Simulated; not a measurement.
# C5H15FHfN2O: one molecule under many settings

How do the results and run time of C5H15FHfN2O respond when the settings are drawn wide?

The runs use an electronic-structure code, Gaussian basis; the settings change from run to run.

2 further runs of the same task are left out: 1 for a known fault of the program, 1 that didn't finish.

### Step 1. The molecule

An earlier PBE0-D4 in a triple-zeta def2 set relaxation fixed the geometry. Hf takes a core potential in def2 sets; no spin-orbit term is included.

SMILES `CC(C)[NH][Hf]([OH])([F])[N](C)C`, 25 atoms, charge 0, spin multiplicity 1.

Atoms are counted from 1 here; the program's logs count them from 0.

Bond lengths: C1–C2 1.520 Å, C1–H11 1.095 Å, C1–H12 1.092 Å, C1–H13 1.097 Å, C2–C3 1.522 Å, C2–N4 1.452 Å, C2–H14 1.101 Å, C3–H15 1.094 Å, C3–H16 1.094 Å, C3–H17 1.093 Å, N4–Hf5 2.044 Å, N4–H18 1.012 Å, Hf5–O6 1.938 Å, Hf5–F7 1.938 Å, Hf5–N8 2.025 Å, O6–H19 0.952 Å, N8–C9 1.445 Å, N8–C10 1.441 Å and more. Angles: C2–C1–H11 111.4°, C2–C1–H12 111.3°, C2–C1–H13 110.5°, H11–C1–H12 107.5°, H11–C1–H13 108.8°, H12–C1–H13 107.2°, C1–C2–C3 111.0°, C1–C2–N4 109.3°, C1–C2–H14 107.4°, C3–C2–N4 111.6°, C3–C2–H14 107.8°, N4–C2–H14 109.6°, C2–C3–H15 110.2°, C2–C3–H16 111.3°, C2–C3–H17 110.9°, H15–C3–H16 108.6°, H15–C3–H17 107.9°, H16–C3–H17 107.9° and more.

### Step 2. BLYP/def2-TZVPD

Set apart from the defaults: multiplicity 3, finite nuclei, relativity set to scalar.

File in.yaml:

```yaml
crystal:
  periodic: [false, false, false]
  atoms:
    - {symbol: C, position_ang: [-1.470968, -2.010318, -1.404900]}
    - {symbol: C, position_ang: [-1.198807, -1.985384, 0.090453]}
    - {symbol: C, position_ang: [-2.498258, -1.915373, 0.879305]}
    - {symbol: N, position_ang: [-0.322829, -0.869983, 0.401459]}
    - {symbol: Hf, position_ang: [0.455992, 0.523702, -0.874982]}
    - {symbol: O, position_ang: [-0.882391, 1.690224, -1.652165]}
    - {symbol: F, position_ang: [1.516697, -0.395701, -2.211610]}
    - {symbol: N, position_ang: [1.657901, 1.643269, 0.309463]}
    - {symbol: C, position_ang: [2.903053, 1.057535, 0.749587]}
    - {symbol: C, position_ang: [1.491152, 3.003392, 0.753999]}
    - {symbol: H, position_ang: [-0.543472, -2.104000, -1.978425]}
    - {symbol: H, position_ang: [-2.111214, -2.851509, -1.676754]}
    - {symbol: H, position_ang: [-1.989069, -1.094374, -1.715815]}
    - {symbol: H, position_ang: [-0.697951, -2.931666, 0.349034]}
    - {symbol: H, position_ang: [-3.047978, -1.005535, 0.621627]}
    - {symbol: H, position_ang: [-3.136501, -2.778917, 0.671306]}
    - {symbol: H, position_ang: [-2.300855, -1.895544, 1.954459]}
    - {symbol: H, position_ang: [-0.142320, -0.814686, 1.395894]}
    - {symbol: H, position_ang: [-1.768703, 1.926508, -1.906191]}
    - {symbol: H, position_ang: [3.011432, 0.032217, 0.376209]}
    - {symbol: H, position_ang: [3.772433, 1.626614, 0.390181]}
    - {symbol: H, position_ang: [2.965510, 1.011992, 1.846600]}
    - {symbol: H, position_ang: [1.478692, 3.070949, 1.851725]}
    - {symbol: H, position_ang: [2.307133, 3.649176, 0.397525]}
    - {symbol: H, position_ang: [0.551349, 3.417401, 0.382025]}
basis:
  gaussian: {orbitals: def2-TZVPD, nuclear_model: gaussian}
magnetization: {spin_polarized: true, initial_magnetization: 2}
hamiltonian: {xc: {name: BLYP}, pseudopotentials: {relativity: scalar}}
```

Launch:

```bash
> dft run in.yaml --threads 4 --pin off --events-out ev --progress --plain --max-ram 46080MiB --backend cuda --devices 0, --max-vram 37GiB
```

The log of the run:

```text
Functional definition: BLYP
  name "BLYP"
  cite "Becke, Phys. Rev. A 38, 3098 (1988) doi:10.1103/PhysRevA.38.3098"
  cite "Lee, Yang & Parr, Phys. Rev. B 37, 785 (1988) doi:10.1103/PhysRevB.37.785"
  parameter beta = 0.0042
  parameter a = 0.04918
  parameter b = 0.132
  parameter c = 0.2533
  parameter d = 0.349
  exchange = b88_x(beta = beta)
  correlation = lyp_c(a = a, b = b, c = c, d = d)
2741 factors; their error is unknown
mean field evaluation 1: about -14444.7471 eV, gradient 1.0e2 eV
mean field evaluation 2: about -14044.0713 eV, gradient 2.6e2 eV
mean field evaluation 4: about -14473.9614 eV, gradient 5.7e1 eV
mean field evaluation 8: about -14488.4343 eV, gradient 1.2e1 eV
mean field evaluation 16: about -14489.3855 eV, gradient 9.9e-1 eV
mean field evaluation 32: about -14488.5254 eV, gradient 3.5e0 eV
mean field evaluation 64: about -14489.2813 eV, gradient 1.8e-3 eV
mean field evaluation 96: about -14488.6383 eV, gradient 2.5e0 eV
mean field evaluation 128: about -14489.2225 eV, gradient 2.5e-2 eV
mean field -14489.31240377 eV, -532.4724096300 hartree, gradient 1.1e-5 eV, S^2 2.004637; 10 other end points of the search recorded, 0 dependent functions left out
reference -14489.31298686 eV, -532.4724310580 hartree; 45, 43 occupied and 472, 474 virtual orbitals, 2741 factors
Total energy: -14489.31298686 eV, -532.4724310580 hartree
Relativity: scalar
```

Run time: 98 s. Hardware: 1 × H100 (card shared with other runs) with 4 threads of AMD EPYC 7R13, shared host; peak host memory 1.8 GiB.

⟨S²⟩ 2.005.

### Step 3. wB97X-V/def2-SVPD

This run has atoms shaken by 0.15 Å.

File in.yaml:

```yaml
crystal:
  periodic: [false, false, false]
  atoms:
    - {symbol: C, position_ang: [-1.642372, -1.771857, -1.383784]}
    - {symbol: C, position_ang: [-0.979717, -2.031626, 0.400245]}
    - {symbol: C, position_ang: [-2.504297, -1.899061, 1.024138]}
    - {symbol: N, position_ang: [-0.183866, -0.853516, 0.375497]}
    - {symbol: Hf, position_ang: [0.239086, 0.602950, -0.960469]}
    - {symbol: O, position_ang: [-1.002508, 1.638173, -1.667008]}
    - {symbol: F, position_ang: [1.534899, -0.526946, -2.335503]}
    - {symbol: N, position_ang: [1.567481, 1.606836, 0.180607]}
    - {symbol: C, position_ang: [3.084922, 1.068335, 0.625200]}
    - {symbol: C, position_ang: [1.302729, 3.139161, 0.601717]}
    - {symbol: H, position_ang: [-0.627879, -2.262218, -2.003262]}
    - {symbol: H, position_ang: [-1.786828, -2.928643, -1.651495]}
    - {symbol: H, position_ang: [-2.212897, -1.340823, -1.675216]}
    - {symbol: H, position_ang: [-0.570106, -2.966543, 0.554302]}
    - {symbol: H, position_ang: [-2.748375, -0.902448, 0.526590]}
    - {symbol: H, position_ang: [-3.110577, -2.748831, 0.323968]}
    - {symbol: H, position_ang: [-2.348284, -1.935401, 1.852259]}
    - {symbol: H, position_ang: [-0.128056, -0.700539, 1.121499]}
    - {symbol: H, position_ang: [-1.608704, 1.936231, -2.042831]}
    - {symbol: H, position_ang: [3.147449, 0.347727, 0.037597]}
    - {symbol: H, position_ang: [3.538446, 1.753005, 0.609205]}
    - {symbol: H, position_ang: [2.895745, 1.036633, 1.961895]}
    - {symbol: H, position_ang: [1.615457, 3.248688, 2.120110]}
    - {symbol: H, position_ang: [2.804113, 3.769800, 0.612111]}
    - {symbol: H, position_ang: [0.688082, 3.686644, 0.341081]}
basis:
  gaussian: {orbitals: def2-SVPD}
hamiltonian: {xc: {name: wB97X-V}}
```

The command is unchanged.

The log of the run:

```text
Functional definition: wB97X-V
  name "wB97X-V"
  cite "Mardirossian & Head-Gordon, Phys. Chem. Chem. Phys. 16, 9904 (2014) doi:10.1039/C3CP54374A"
  cite "Becke, J. Chem. Phys. 107, 8554 (1997) doi:10.1063/1.475007"
  cite "Vydrov & Van Voorhis, J. Chem. Phys. 133, 244103 (2010) doi:10.1063/1.3521275"
  parameter omega = 0.3/bohr
  parameter cx = 0.167
  parameter cx1 = 0.603
  parameter cx2 = 1.194
  parameter css0 = 0.556
  parameter css1 = -0.257
  parameter cos0 = 1.219
  parameter cos1 = -1.850
  parameter b = 6.0
  parameter c = 0.01
  exchange = spin_sum(e_x_unif_sr(omega)*poly(b97_u_x, 1 - cx, cx1, cx2)) + cx*exact_x_sr(omega) + exact_x_lr(omega)
  correlation = spin_sum(e_c_pw_same_spin*poly(b97_u_same, css0, css1))
      + integral(e_c_pw_opposite_spin*poly(b97_u_opposite, cos0, cos1)) + vv10(b, c)
2848 factors; their error is unknown
1084 factors; integrals over basis functions are off by at most 1.3e-5 eV
mean field evaluation 1: about -14429.5767 eV, gradient 9.3e1 eV
mean field evaluation 2: about -14428.3127 eV, gradient 1.0e2 eV
mean field evaluation 4: about -14446.7512 eV, gradient 4.6e0 eV
mean field evaluation 8: about -14446.7913 eV, gradient 1.5e-1 eV
mean field evaluation 16: about -14446.7661 eV, gradient 1.6e-3 eV
mean field -14446.76608630 eV, -530.9088613017 hartree, gradient 4.4e-5 eV, S^2 0.000000; 0 other end points of the search recorded, 0 dependent functions left out
reference -14446.76608210 eV, -530.9088611473 hartree; 44, 44 occupied and 297, 297 virtual orbitals, 2848 factors
Total energy: -14446.76608210 eV, -530.9088611473 hartree
```

Wall time 27 s (1 × H100 (card shared with other runs) with 4 threads of AMD EPYC 7R13, shared host).

### Step 4. B97/ANO-RCC-VTZP

This run has atoms shaken by 0.08 Å.

File in.yaml:

```yaml
crystal:
  periodic: [false, false, false]
  atoms:
    - {symbol: C, position_ang: [-1.373315, -2.080047, -1.398434]}
    - {symbol: C, position_ang: [-1.137500, -2.012772, 0.169324]}
    - {symbol: C, position_ang: [-2.577858, -1.804969, 0.849681]}
    - {symbol: N, position_ang: [-0.373935, -0.927229, 0.362511]}
    - {symbol: Hf, position_ang: [0.573566, 0.580310, -0.834225]}
    - {symbol: O, position_ang: [-0.844950, 1.655749, -1.694720]}
    - {symbol: F, position_ang: [1.448060, -0.355304, -2.364690]}
    - {symbol: N, position_ang: [1.579384, 1.617055, 0.318857]}
    - {symbol: C, position_ang: [2.841791, 1.127907, 0.873687]}
    - {symbol: C, position_ang: [1.453172, 2.928496, 0.775721]}
    - {symbol: H, position_ang: [-0.525799, -2.020908, -1.843859]}
    - {symbol: H, position_ang: [-2.116834, -2.805044, -1.622330]}
    - {symbol: H, position_ang: [-1.839382, -1.185886, -1.678011]}
    - {symbol: H, position_ang: [-0.673650, -2.949837, 0.373864]}
    - {symbol: H, position_ang: [-3.036519, -0.953004, 0.652312]}
    - {symbol: H, position_ang: [-3.123883, -2.795766, 0.704869]}
    - {symbol: H, position_ang: [-2.325649, -1.817502, 2.123343]}
    - {symbol: H, position_ang: [-0.176001, -0.739318, 1.307461]}
    - {symbol: H, position_ang: [-1.796730, 1.840342, -1.980131]}
    - {symbol: H, position_ang: [2.970339, 0.078930, 0.367901]}
    - {symbol: H, position_ang: [3.878557, 1.654810, 0.338931]}
    - {symbol: H, position_ang: [2.983317, 0.986118, 1.834661]}
    - {symbol: H, position_ang: [1.389187, 2.938128, 1.634110]}
    - {symbol: H, position_ang: [2.245563, 3.653752, 0.321524]}
    - {symbol: H, position_ang: [0.515261, 3.539199, 0.307409]}
basis:
  gaussian: {orbitals: ANO-RCC-VTZP}
hamiltonian: {xc: {name: B97}}
output: {forces: true}
```

Launched as before.

The log of the run:

```text
Functional definition: B97
  name "B97"
  cite "Becke, J. Chem. Phys. 107, 8554 (1997) doi:10.1063/1.475007"
  parameter cx = 0.1943
  parameter cx0 = 0.8094
  parameter cx1 = 0.5073
  parameter cx2 = 0.7481
  parameter css0 = 0.1737
  parameter css1 = 2.3487
  parameter css2 = -2.4868
  parameter cos0 = 0.9454
  parameter cos1 = 0.7471
  parameter cos2 = -4.5961
  exchange = spin_sum(e_x_unif_s*poly(b97_u_x, cx0, cx1, cx2)) + cx*exact_x
  correlation = spin_sum(e_c_pw_same_spin*poly(b97_u_same, css0, css1, css2))
      + integral(e_c_pw_opposite_spin*poly(b97_u_opposite, cos0, cos1, cos2))
4041 factors; their error is unknown
mean field evaluation 1: about -423504.2427 eV, gradient 1.4e2 eV
mean field evaluation 2: about -423366.0285 eV, gradient 3.2e2 eV
mean field evaluation 4: about -423538.0549 eV, gradient 2.8e1 eV
mean field evaluation 8: about -423538.5931 eV, gradient 2.6e-1 eV
mean field evaluation 16: about -423539.2217 eV, gradient 4.9e-3 eV
mean field -423539.22169572 eV, -15564.7793121221 hartree, gradient 2.1e-5 eV, S^2 0.000000; 0 other end points of the search recorded, 0 dependent functions left out
the calculation of the forces begins
reference -423539.22177154 eV, -15564.7793149084 hartree; 74, 74 occupied and 510, 510 virtual orbitals, 4041 factors
Total energy: -423539.22177154 eV, -15564.7793149084 hartree
Relativity: scalar
Atom 0 at    -1.373315    -2.080047    -1.398434 Å, force    -4.838769    -0.001050     4.535494 eV/Å
Atom 1 at    -1.137500    -2.012772     0.169324 Å, force    -4.352333    -0.627086    -2.828421 eV/Å
Atom 2 at    -2.577858    -1.804969     0.849681 Å, force     4.244724    -6.828967     4.663842 eV/Å
Atom 3 at    -0.373935    -0.927229     0.362511 Å, force     3.850964     4.473065    -0.763450 eV/Å
Atom 4 at     0.573566     0.580310    -0.834225 Å, force    -4.901240    -4.457156    -4.412702 eV/Å
Atom 5 at    -0.844950     1.655749    -1.694720 Å, force    -1.448022     0.260435    -0.136800 eV/Å
Atom 6 at     1.448060    -0.355304    -2.364690 Å, force    -0.084423     0.612338     1.072666 eV/Å
Atom 7 at     1.579384     1.617055     0.318857 Å, force     3.997854     1.917707     3.408509 eV/Å
Atom 8 at     2.841791     1.127907     0.873687 Å, force     2.569233    -1.660978    -8.892013 eV/Å
Atom 9 at     1.453172     2.928496     0.775721 Å, force    -0.954071     4.840644   -16.776239 eV/Å
Atom 10 at    -0.525799    -2.020908    -1.843859 Å, force     5.568091    -0.916594    -3.272944 eV/Å
Atom 11 at    -2.116834    -2.805044    -1.622330 Å, force     0.063783    -1.256390    -0.676389 eV/Å
Atom 12 at    -1.839382    -1.185886    -1.678011 Å, force    -1.039218     1.783487    -0.252343 eV/Å
Atom 13 at    -0.673650    -2.949837     0.373864 Å, force     0.195956    -1.035275     1.012460 eV/Å
Atom 14 at    -3.036519    -0.953004     0.652312 Å, force    -2.111055     3.681985    -1.306451 eV/Å
Atom 15 at    -3.123883    -2.795766     0.704869 Å, force     0.000067     1.575278     0.077359 eV/Å
Atom 16 at    -2.325649    -1.817502     2.123343 Å, force    -0.875931     0.189585    -3.395491 eV/Å
Atom 17 at    -0.176001    -0.739318     1.307461 Å, force     0.225723     0.103407     1.633962 eV/Å
Atom 18 at    -1.796730     1.840342    -1.980131 Å, force     2.513850    -0.596311     0.808036 eV/Å
Atom 19 at     2.970339     0.078930     0.367901 Å, force     0.026229     1.165294     1.120433 eV/Å
Atom 20 at     3.878557     1.654810     0.338931 Å, force    -2.887613    -0.828273     1.692842 eV/Å
Atom 21 at     2.983317     0.986118     1.834661 Å, force     0.158290    -0.125114     4.983642 eV/Å
Atom 22 at     1.389187     2.938128     1.634110 Å, force    -0.845685     0.860204    15.392266 eV/Å
Atom 23 at     2.245563     3.653752     0.321524 Å, force    -0.539406    -1.322735     1.167090 eV/Å
Atom 24 at     0.515261     3.539199     0.307409 Å, force     1.463003    -1.807498     1.144640 eV/Å
Dipole moment:     0.081780     0.439717     0.638545 e Å
```

Run time: 76 s. Hardware: 1 × H100 (card shared with other runs) with 4 threads of AMD EPYC 7R13, shared host; peak host memory 2.8 GiB.

Largest force 17.487 eV/Å, dipole 3.74 D.

### Step 5. r2SCAN50/def2-SVPD

File in.yaml:

```yaml
crystal:
  periodic: [false, false, false]
  atoms:
    - {symbol: C, position_ang: [-1.470968, -2.010318, -1.404900]}
    - {symbol: C, position_ang: [-1.198807, -1.985384, 0.090453]}
    - {symbol: C, position_ang: [-2.498258, -1.915373, 0.879305]}
    - {symbol: N, position_ang: [-0.322829, -0.869983, 0.401459]}
    - {symbol: Hf, position_ang: [0.455992, 0.523702, -0.874982]}
    - {symbol: O, position_ang: [-0.882391, 1.690224, -1.652165]}
    - {symbol: F, position_ang: [1.516697, -0.395701, -2.211610]}
    - {symbol: N, position_ang: [1.657901, 1.643269, 0.309463]}
    - {symbol: C, position_ang: [2.903053, 1.057535, 0.749587]}
    - {symbol: C, position_ang: [1.491152, 3.003392, 0.753999]}
    - {symbol: H, position_ang: [-0.543472, -2.104000, -1.978425]}
    - {symbol: H, position_ang: [-2.111214, -2.851509, -1.676754]}
    - {symbol: H, position_ang: [-1.989069, -1.094374, -1.715815]}
    - {symbol: H, position_ang: [-0.697951, -2.931666, 0.349034]}
    - {symbol: H, position_ang: [-3.047978, -1.005535, 0.621627]}
    - {symbol: H, position_ang: [-3.136501, -2.778917, 0.671306]}
    - {symbol: H, position_ang: [-2.300855, -1.895544, 1.954459]}
    - {symbol: H, position_ang: [-0.142320, -0.814686, 1.395894]}
    - {symbol: H, position_ang: [-1.768703, 1.926508, -1.906191]}
    - {symbol: H, position_ang: [3.011432, 0.032217, 0.376209]}
    - {symbol: H, position_ang: [3.772433, 1.626614, 0.390181]}
    - {symbol: H, position_ang: [2.965510, 1.011992, 1.846600]}
    - {symbol: H, position_ang: [1.478692, 3.070949, 1.851725]}
    - {symbol: H, position_ang: [2.307133, 3.649176, 0.397525]}
    - {symbol: H, position_ang: [0.551349, 3.417401, 0.382025]}
basis:
  gaussian: {orbitals: def2-SVPD}
hamiltonian: {xc: {name: r2SCAN50}}
```

Launched as before.

The log of the run:

```text
Functional definition: r2SCAN50
  name "r2SCAN50"
  cite "Bursch, Neugebauer, Ehlert & Grimme, J. Chem. Phys. 156, 134105 (2022) doi:10.1063/5.0086040"
  cite "Furness, Kaplan, Ning, Perdew & Sun, J. Phys. Chem. Lett. 11, 8208 (2020) doi:10.1021/acs.jpclett.0c02405"
  cite "Furness, Kaplan, Ning, Perdew & Sun, J. Phys. Chem. Lett. 11, 9248 (2020) doi:10.1021/acs.jpclett.0c03077"
  parent r2scan
  parameter a = 0.5
  parameter k0 = 0.174
  parameter k1 = 0.065
  parameter a1 = 4.9479
  exchange = (1 - a)*r2scan_x(k0 = k0, k1 = k1, a1 = a1) + a*exact_x
  correlation = r2scan_c
3172 factors; their error is unknown
mean field evaluation 1: about -14450.5781 eV, gradient 8.6e1 eV
mean field evaluation 2: about -14444.8262 eV, gradient 1.0e2 eV
mean field evaluation 4: about -14465.3840 eV, gradient 2.6e0 eV
mean field evaluation 8: about -14465.4048 eV, gradient 6.9e-2 eV
mean field evaluation 16: about -14465.6631 eV, gradient 2.3e-4 eV
mean field -14465.66308540 eV, -531.6033132097 hartree, gradient 3.0e-5 eV, S^2 0.000000; 0 other end points of the search recorded, 0 dependent functions left out
reference -14465.66309976 eV, -531.6033137377 hartree; 44, 44 occupied and 297, 297 virtual orbitals, 3172 factors
Total energy: -14465.66309976 eV, -531.6033137377 hartree
```

It took 14 s on 1 × H100 (card shared with other runs) with 4 threads of AMD EPYC 7R13, shared host.

### Step 6. B2GP-PLYP/def2-TZVPP

This run has multiplicity 3, atoms shaken by 0.03 Å, high accuracy.

File in.yaml:

```yaml
crystal:
  periodic: [false, false, false]
  atoms:
    - {symbol: C, position_ang: [-1.425572, -2.020284, -1.385035]}
    - {symbol: C, position_ang: [-1.218171, -2.019616, 0.074856]}
    - {symbol: C, position_ang: [-2.549475, -1.909724, 0.902387]}
    - {symbol: N, position_ang: [-0.302108, -0.907637, 0.436010]}
    - {symbol: Hf, position_ang: [0.483333, 0.524823, -0.892123]}
    - {symbol: O, position_ang: [-0.865735, 1.680991, -1.673836]}
    - {symbol: F, position_ang: [1.492385, -0.385151, -2.182857]}
    - {symbol: N, position_ang: [1.678489, 1.634014, 0.278669]}
    - {symbol: C, position_ang: [2.959363, 1.104425, 0.726576]}
    - {symbol: C, position_ang: [1.509595, 3.016162, 0.736351]}
    - {symbol: H, position_ang: [-0.504551, -2.093778, -1.974282]}
    - {symbol: H, position_ang: [-2.127200, -2.907739, -1.675893]}
    - {symbol: H, position_ang: [-1.971234, -1.102485, -1.741238]}
    - {symbol: H, position_ang: [-0.689705, -2.892193, 0.350156]}
    - {symbol: H, position_ang: [-3.044464, -0.971113, 0.603176]}
    - {symbol: H, position_ang: [-3.224925, -2.813724, 0.642566]}
    - {symbol: H, position_ang: [-2.272495, -1.937645, 1.969385]}
    - {symbol: H, position_ang: [-0.161213, -0.840555, 1.366962]}
    - {symbol: H, position_ang: [-1.760320, 1.948808, -1.904571]}
    - {symbol: H, position_ang: [3.064604, 0.040700, 0.397252]}
    - {symbol: H, position_ang: [3.781690, 1.597717, 0.378491]}
    - {symbol: H, position_ang: [2.962662, 1.002304, 1.833465]}
    - {symbol: H, position_ang: [1.436126, 3.086518, 1.823783]}
    - {symbol: H, position_ang: [2.343036, 3.640792, 0.374650]}
    - {symbol: H, position_ang: [0.610804, 3.409452, 0.425123]}
basis:
  gaussian: {orbitals: def2-TZVPP}
magnetization: {spin_polarized: true, initial_magnetization: 2}
hamiltonian: {xc: {name: B2GP-PLYP}}
accuracy: high
```

Same command.

The log of the run:

```text
Functional definition: B2GP-PLYP
  name "B2GP-PLYP"
  cite "Karton, Tarnopolsky, Lamère, Schatz & Martin, J. Phys. Chem. A 112, 12868 (2008) doi:10.1021/jp801805p"
  cite "Becke, Phys. Rev. A 38, 3098 (1988) doi:10.1103/PhysRevA.38.3098"
  cite "Lee, Yang & Parr, Phys. Rev. B 37, 785 (1988) doi:10.1103/PhysRevB.37.785"
  parameter a = 0.65
  parameter c = 0.36
  exchange = (1 - a)*b88_x + a*exact_x
  correlation = (1 - c)*lyp_c + c*(mp2_os + mp2_ss)
9959 factors; integrals over basis functions are off by at most 9.4e-6 eV
mean field evaluation 1: about -14429.1754 eV, gradient 6.3e1 eV
mean field evaluation 2: about -14429.4394 eV, gradient 6.3e1 eV
mean field evaluation 4: about -14443.4675 eV, gradient 2.3e1 eV
mean field evaluation 8: about -14446.1911 eV, gradient 1.1e0 eV
mean field evaluation 16: about -14446.3027 eV, gradient 9.7e-2 eV
mean field evaluation 32: about -14446.3727 eV, gradient 3.5e-1 eV
mean field evaluation 64: about -14446.3161 eV, gradient 4.8e-1 eV
mean field evaluation 96: about -14446.4792 eV, gradient 2.6e-6 eV
mean field evaluation 128: about -14446.4374 eV, gradient 1.3e-1 eV
mean field -14446.47924215 eV, -530.8983199736 hartree, gradient 2.3e-8 eV, S^2 2.008188; 14 other end points of the search recorded, 0 dependent functions left out
9 core orbitals not correlated: weight in the atoms' cores, before any rotation towards them, 1.000 or more for the frozen orbitals, at most 0.000 for the correlated occupied ones
reference -14446.47927287 eV, -530.8983211028 hartree; 36, 34 occupied and 500, 502 virtual orbitals, 9959 factors
second order -65.86307022 eV of doubles, -0.00000000 eV of singles
Total energy: -14470.18997815 eV, -531.7696734501 hartree
```

Run time: 2.6 min. Hardware: 1 × H100 (card shared with other runs) with 4 threads of AMD EPYC 7R13, shared host; peak host memory 9.5 GiB.

⟨S²⟩ 2.008.

[end of part 1 of 2]
